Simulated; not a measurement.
# The cluster Al₆H₁₂O₁₅: single points with varied inputs

How do the results and run time of the cluster Al₆H₁₂O₁₅ respond when the settings are drawn wide?

The runs use an electronic-structure code, Gaussian basis; the settings change from run to run.

### Step 1. The relaxed structure

The geometry comes from an earlier relaxation with PBE-D4/def2-SVP; it is a stationary point, not always the lowest conformer.

33 atoms, charge 0, spin multiplicity 1.

Atoms are counted from 1 here; the program's logs count them from 0.

Bond lengths: Al1–O7 1.745 Å, Al1–O8 1.878 Å, Al1–O13 1.872 Å, Al1–O18 1.715 Å, Al2–O13 1.990 Å, Al2–O14 1.987 Å, Al2–O16 1.885 Å, Al2–O20 1.785 Å, Al2–O21 1.820 Å, Al3–O8 1.827 Å, Al3–O14 1.796 Å, Al3–O15 1.712 Å, Al3–O17 1.845 Å, Al4–O9 1.735 Å, Al4–O12 1.881 Å, Al4–O13 1.896 Å, Al4–O21 1.723 Å, Al5–O10 1.759 Å and more. Angles: O7–Al1–O8 107.6°, O7–Al1–O13 105.9°, O7–Al1–O18 128.5°, O8–Al1–O13 92.8°, O8–Al1–O18 109.9°, O13–Al1–O18 106.1°, O13–Al2–O14 83.7°, O13–Al2–O16 105.8°, O13–Al2–O20 121.8°, O13–Al2–O21 84.0°, O14–Al2–O16 87.9°, O14–Al2–O20 82.6°, O14–Al2–O21 167.6°, O16–Al2–O20 129.8°, O16–Al2–O21 97.4°, O20–Al2–O21 102.3°, O8–Al3–O14 106.6°, O8–Al3–O15 119.5° and more.

### Step 2. PBE0/aug-cc-pVDZ

Options: charge +1, multiplicity 2, density fitting with def2-universal-jkfit, D4 dispersion.

The input, in.yaml:

```yaml
crystal:
  periodic: [false, false, false]
  atoms:
    - {symbol: Al, position_ang: [-1.334889, -1.079131, 0.436273]}
    - {symbol: Al, position_ang: [1.090855, 1.356367, 0.288517]}
    - {symbol: Al, position_ang: [1.396267, -1.906307, -0.847709]}
    - {symbol: Al, position_ang: [-1.466629, 2.079904, 0.676066]}
    - {symbol: Al, position_ang: [-1.145560, 0.985369, -1.930518]}
    - {symbol: Al, position_ang: [1.094992, -1.266904, 2.300380]}
    - {symbol: O, position_ang: [-3.033420, -1.094123, 0.035663]}
    - {symbol: O, position_ang: [-0.425498, -2.028921, -0.904484]}
    - {symbol: O, position_ang: [-2.877370, 1.666421, 1.597282]}
    - {symbol: O, position_ang: [-1.960974, -0.475480, -2.472158]}
    - {symbol: O, position_ang: [0.153456, 1.543435, -2.902440]}
    - {symbol: O, position_ang: [-2.094546, 2.362005, -1.074041]}
    - {symbol: O, position_ang: [-0.681387, 0.570555, -0.159962]}
    - {symbol: O, position_ang: [1.790866, -0.155302, -0.793747]}
    - {symbol: O, position_ang: [2.335610, -2.806031, -1.960448]}
    - {symbol: O, position_ang: [1.682669, 0.439956, 1.825954]}
    - {symbol: O, position_ang: [1.807491, -2.299514, 0.907553]}
    - {symbol: O, position_ang: [-0.593734, -1.363458, 1.956824]}
    - {symbol: O, position_ang: [1.853695, -1.636321, 3.800756]}
    - {symbol: O, position_ang: [2.015775, 2.325595, -0.890656]}
    - {symbol: O, position_ang: [0.100868, 2.624996, 1.139610]}
    - {symbol: H, position_ang: [-3.551373, -0.442874, 0.548015]}
    - {symbol: H, position_ang: [-0.889470, -1.654221, -1.733198]}
    - {symbol: H, position_ang: [-2.818624, 1.636826, 2.566142]}
    - {symbol: H, position_ang: [-2.714175, -0.724202, -1.880591]}
    - {symbol: H, position_ang: [0.878638, 2.006633, -2.416549]}
    - {symbol: H, position_ang: [-2.543116, 3.128012, -1.465954]}
    - {symbol: H, position_ang: [2.269870, 0.293927, -1.518730]}
    - {symbol: H, position_ang: [2.001188, -3.532353, -2.506756]}
    - {symbol: H, position_ang: [1.582629, 1.063582, 2.573702]}
    - {symbol: H, position_ang: [2.685239, -2.699158, 1.050819]}
    - {symbol: H, position_ang: [1.417039, -2.198673, 4.458023]}
    - {symbol: H, position_ang: [1.973617, 3.279388, -0.703636]}
basis:
  gaussian: {orbitals: aug-cc-pVDZ, fitting: {mean_field: def2-universal-jkfit}}
total_charge: 1
magnetization: {spin_polarized: true, initial_magnetization: 1}
hamiltonian: {xc: {name: PBE0}, dispersion: d4}
scf: {omitted_lower_state_checks: [starts]}
output: {forces: true}
```

Run with:

```console
$ dft run in.yaml --threads 2 --pin off --events-out ev --progress --plain --max-ram 32768MiB --backend cuda --devices 0, --max-vram 18GiB
```

Output (excerpt; [...] marks lines left out):

```text
Functional definition: PBE0
  name "PBE0"
  cite "Adamo & Barone, J. Chem. Phys. 110, 6158 (1999) doi:10.1063/1.478522"
  cite "Perdew, Burke & Ernzerhof, Phys. Rev. Lett. 77, 3865 (1996) doi:10.1103/PhysRevLett.77.3865"
  parent pbe
[...]
2139 factors; integrals over basis functions are off by at most 1.8e-1 eV
[...]
mean field -70460.67167037 eV, -2589.3819239273 hartree, gradient 3.8e-6 eV, S^2 0.758577; 0 other end points of the search recorded, 0 dependent functions left out
[...]
reference -70460.67178452 eV, -2589.3819281223 hartree; 105, 104 occupied and 510, 511 virtual orbitals, 2139 factors
Total energy: -70462.07617716 eV, -2589.4335386001 hartree
Atom 0 at    -1.334889    -1.079131     0.436273 Å, force    -0.325791    -0.731602    -0.481207 eV/Å
Atom 1 at     1.090855     1.356367     0.288517 Å, force     0.907887    -2.286032    -0.551552 eV/Å
Atom 2 at     1.396267    -1.906307    -0.847709 Å, force     0.064608    -0.568625    -0.194034 eV/Å
Atom 3 at    -1.466629     2.079904     0.676066 Å, force    -2.516952    -0.829591    -1.129051 eV/Å
Atom 4 at    -1.145560     0.985369    -1.930518 Å, force    -0.829239    -0.427763    -0.457068 eV/Å
Atom 5 at     1.094992    -1.266904     2.300380 Å, force     0.257067    -0.711296    -0.045940 eV/Å
Atom 6 at    -3.033420    -1.094123     0.035663 Å, force    -0.012754     0.596717     0.487686 eV/Å
[...]
Atom 17 at    -0.593734    -1.363458     1.956824 Å, force     0.023863     0.355083     0.018790 eV/Å
Atom 18 at     1.853695    -1.636321     3.800756 Å, force    -0.295547    -0.211442     0.219016 eV/Å
Atom 19 at     2.015775     2.325595    -0.890656 Å, force    -0.725417     0.951044     0.648017 eV/Å
Atom 20 at     0.100868     2.624996     1.139610 Å, force     1.106358     0.772172     0.281639 eV/Å
Atom 21 at    -3.551373    -0.442874     0.548015 Å, force     0.160288    -0.524129    -0.347897 eV/Å
Atom 22 at    -0.889470    -1.654221    -1.733198 Å, force     0.342019    -0.354429     0.512421 eV/Å
Atom 23 at    -2.818624     1.636826     2.566142 Å, force    -0.247063     0.019413    -0.458097 eV/Å
Atom 24 at    -2.714175    -0.724202    -1.880591 Å, force     0.435631     0.171443    -0.505984 eV/Å
Atom 25 at     0.878638     2.006633    -2.416549 Å, force    -0.581679    -0.219339    -0.691442 eV/Å
Atom 26 at    -2.543116     3.128012    -1.465954 Å, force     0.224184    -0.431520     0.199882 eV/Å
Atom 27 at     2.269870     0.293927    -1.518730 Å, force    -0.235817    -0.637981     0.381327 eV/Å
Atom 28 at     2.001188    -3.532353    -2.506756 Å, force     0.237303     0.431760     0.318015 eV/Å
Atom 29 at     1.582629     1.063582     2.573702 Å, force     0.295327    -0.490353    -0.186693 eV/Å
Atom 30 at     2.685239    -2.699158     1.050819 Å, force    -0.504494     0.161395    -0.081036 eV/Å
Atom 31 at     1.417039    -2.198673     4.458023 Å, force     0.271035     0.324696    -0.273979 eV/Å
Atom 32 at     1.973617     3.279388    -0.703636 Å, force     0.360308    -0.257712    -0.233132 eV/Å
Dipole moment:     0.052964     1.033005     0.656503 e Å
Checks for a lower state left out: starts
```

It took 35 s on 1 × H100 (card shared with other runs) with 2 threads of AMD EPYC 7R13, shared host; peak host memory 1.5 GiB.

Largest force 2.881 eV/Å, ⟨S²⟩ 0.759.

### Step 3. HSE06/6-31G*

This run has a grid of angular degree 23, a point charge of 0.50 e beside it.

in.yaml, as its differences from that of step 2:

```diff
@@ -37,6 +37,4 @@
 basis:
-  gaussian: {orbitals: aug-cc-pVDZ, fitting: {mean_field: def2-universal-jkfit}}
-total_charge: 1
-magnetization: {spin_polarized: true, initial_magnetization: 1}
-hamiltonian: {xc: {name: PBE0}, dispersion: d4}
+  gaussian: {orbitals: "6-31G*", final_grid: {core_spheres: 8, valence_spheres: 7, degree: 23}, point_charges: [{charge: 0.50, position_ang: [5.231, 0.434, 0.872]}]}
+hamiltonian: {xc: {name: HSE06}}
 scf: {omitted_lower_state_checks: [starts]}
```

The command is unchanged.

Output:

```text
Functional definition: HSE06
  name "HSE06"
  cite "Heyd, Scuseria & Ernzerhof, J. Chem. Phys. 118, 8207 (2003) doi:10.1063/1.1564060"
  cite "Krukau, Vydrov, Izmaylov & Scuseria, J. Chem. Phys. 125, 224106 (2006) doi:10.1063/1.2404663"
  cite "Heyd & Scuseria, J. Chem. Phys. 120, 7274 (2004) doi:10.1063/1.1668634"
  cite "Ernzerhof & Perdew, J. Chem. Phys. 109, 3313 (1998) doi:10.1063/1.476928"
  cite "Perdew, Burke & Ernzerhof, Phys. Rev. Lett. 77, 3865 (1996) doi:10.1103/PhysRevLett.77.3865"
  parent pbe
  parameter a = 0.25
  parameter omega = 0.11/bohr
  # The whole range is PBE's own exchange, as in plane waves. The composition of these papers is wPBEh.
  exchange = pbe_x - a*pbe_x_sr(omega) + a*exact_x_sr(omega)
  correlation = pbe_c
these checks for a lower state are left out or cut short: starts
3249 factors; integrals over basis functions are off by at most 6.4e-4 eV
266 factors; integrals over basis functions are off by at most 2.0e-7 eV
mean field evaluation 1: about -70408.1381 eV, gradient 1.8e2 eV
mean field evaluation 2: about -70323.8614 eV, gradient 2.7e2 eV
mean field evaluation 4: about -70458.8866 eV, gradient 1.5e1 eV
mean field evaluation 8: about -70460.0481 eV, gradient 1.8e0 eV
mean field evaluation 16: about -70460.0546 eV, gradient 4.1e-4 eV
mean field -70460.05457972 eV, -2589.3592462642 hartree, gradient 4.8e-5 eV, S^2 0.000000; 0 other end points of the search recorded, 0 dependent functions left out
the calculation of the forces begins
reference -70460.05467312 eV, -2589.3592496967 hartree; 105, 105 occupied and 258, 258 virtual orbitals, 3249 factors
Total energy: -70460.05467312 eV, -2589.3592496967 hartree
Atom 0 at    -1.334889    -1.079131     0.436273 Å, force    -0.157873    -0.099846     0.042570 eV/Å
Atom 1 at     1.090855     1.356367     0.288517 Å, force    -0.571259     0.295565     0.006961 eV/Å
Atom 2 at     1.396267    -1.906307    -0.847709 Å, force    -0.291278    -0.207057    -0.147760 eV/Å
Atom 3 at    -1.466629     2.079904     0.676066 Å, force    -0.189932     0.000573    -0.054827 eV/Å
Atom 4 at    -1.145560     0.985369    -1.930518 Å, force    -0.199484     0.007164    -0.144742 eV/Å
Atom 5 at     1.094992    -1.266904     2.300380 Å, force    -0.480705    -0.197066     0.029547 eV/Å
Atom 6 at    -3.033420    -1.094123     0.035663 Å, force     0.142694     0.283236     0.283510 eV/Å
Atom 7 at    -0.425498    -2.028921    -0.904484 Å, force     0.020811     0.274508    -0.176016 eV/Å
Atom 8 at    -2.877370     1.666421     1.597282 Å, force     0.356440     0.056230     0.246663 eV/Å
Atom 9 at    -1.960974    -0.475480    -2.472158 Å, force    -0.125658     0.120732     0.438026 eV/Å
Atom 10 at     0.153456     1.543435    -2.902440 Å, force     0.260376     0.103308     0.465944 eV/Å
Atom 11 at    -2.094546     2.362005    -1.074041 Å, force     0.099059     0.049923     0.001948 eV/Å
Atom 12 at    -0.681387     0.570555    -0.159962 Å, force     0.139731     0.137087    -0.009209 eV/Å
Atom 13 at     1.790866    -0.155302    -0.793747 Å, force     0.412298     0.218780    -0.085948 eV/Å
Atom 14 at     2.335610    -2.806031    -1.960448 Å, force    -0.129155    -0.079792     0.004941 eV/Å
Atom 15 at     1.682669     0.439956     1.825954 Å, force     0.250661     0.212116     0.146574 eV/Å
Atom 16 at     1.807491    -2.299514     0.907553 Å, force     0.371981     0.082367     0.011565 eV/Å
Atom 17 at    -0.593734    -1.363458     1.956824 Å, force     0.359749     0.106587    -0.170764 eV/Å
Atom 18 at     1.853695    -1.636321     3.800756 Å, force    -0.133042    -0.091344    -0.010156 eV/Å
Atom 19 at     2.015775     2.325595    -0.890656 Å, force     0.134726     0.102979     0.377131 eV/Å
Atom 20 at     0.100868     2.624996     1.139610 Å, force     0.040420    -0.389079    -0.240833 eV/Å
Atom 21 at    -3.551373    -0.442874     0.548015 Å, force     0.226280    -0.285365    -0.202212 eV/Å
Atom 22 at    -0.889470    -1.654221    -1.733198 Å, force     0.229972    -0.183282     0.309977 eV/Å
Atom 23 at    -2.818624     1.636826     2.566142 Å, force    -0.009426     0.032323    -0.395993 eV/Å
Atom 24 at    -2.714175    -0.724202    -1.880591 Å, force     0.310076     0.168901    -0.293374 eV/Å
Atom 25 at     0.878638     2.006633    -2.416549 Å, force    -0.457529    -0.189075    -0.327147 eV/Å
Atom 26 at    -2.543116     3.128012    -1.465954 Å, force     0.179401    -0.295623     0.144569 eV/Å
Atom 27 at     2.269870     0.293927    -1.518730 Å, force    -0.340015    -0.264066     0.170517 eV/Å
Atom 28 at     2.001188    -3.532353    -2.506756 Å, force     0.081128     0.322019     0.259943 eV/Å
Atom 29 at     1.582629     1.063582     2.573702 Å, force    -0.084154    -0.240435    -0.253894 eV/Å
Atom 30 at     2.685239    -2.699158     1.050819 Å, force    -0.421157     0.051168    -0.050544 eV/Å
Atom 31 at     1.417039    -2.198673     4.458023 Å, force     0.124782     0.228089    -0.308551 eV/Å
Atom 32 at     1.973617     3.279388    -0.703636 Å, force    -0.070652    -0.382746    -0.055908 eV/Å
Dipole moment:    -0.411702     0.021906     0.358435 e Å
Checks for a lower state left out: starts
```

It took 12 s on 1 × H100 (card shared with other runs) with 2 threads of AMD EPYC 7R13, shared host; peak host memory 1.4 GiB.

Largest force 0.643 eV/Å, dipole 2.62 D.

(Continued in part 2 of 2.)
